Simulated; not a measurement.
# GdZnSi, space group P-6m2: a conversion between chain and input file

Run with the program's Python interface.

The script reads `gdznsi.yaml`:
```yaml
crystal:
  lattice:
    - [4.108614, 0.0, 0.0]
    - [-2.054307, 3.558164, 0.0]
    - [0.0, 0.0, 4.112778]
  atoms:
    - { symbol: Gd, position: [0.666667, 0.333333, 0.0], spin: 9.1 }
    - { symbol: Zn, position: [0.333333, 0.666667, 0.5] }
    - { symbol: Si, position: [0.0, 0.0, 0.5] }
magnetization:
  spin_polarized: true
kpoints:
  mp_grid: { grid: [7, 7, 6] }
hamiltonian:
  xc: pbesol
scf:
  occupations: { method: gaussian, width: 0.1 }
basis:
  ecutwfc: "35 Ry"
output:
  forces: true
  stress: true
  eigenvalues: true
relax:
  f_tol: 0.02
  cell: {}
```

`gdznsi.py`
```python
"""Turn an input file for GdZnSi into a chain of calls."""

import dft as az

base = az.Calculation.from_yaml("gdznsi.yaml")
print(base.to_python())
```

```console
$ python gdznsi.py
(
    az.Lattice.of(((4.108614, 0.0, 0.0), (-2.054307, 3.558164, 0.0), (0.0, 0.0, 4.112778)))
    .atom("Gd", (0.666667, 0.333333, 0.0), moment=9.1)
    .atom("Zn", (0.333333, 0.666667, 0.5))
    .atom("Si", (0.0, 0.0, 0.5))
    .calculation()
    .basis(cutoff=476.19925930478996)
    .kpoints(7, 7, 6)
    .functional("pbesol")
    .spin("collinear")
    .occupations(method="gaussian", width=0.1)
    .relax(force_tolerance=0.02, cell=True)
    .forces()
    .stress()
    .band_table(publish=True)
)
```

The input is only written out: it wasn't run, and its settings aren't tested. The structure comes from a database and needn't be a stable phase.

The run behind this (3 atoms in its input) took 0.4 s on one thread of AMD EPYC 7R43 (Zen 3). The host was shared, so the time is rough. The program was a development build.
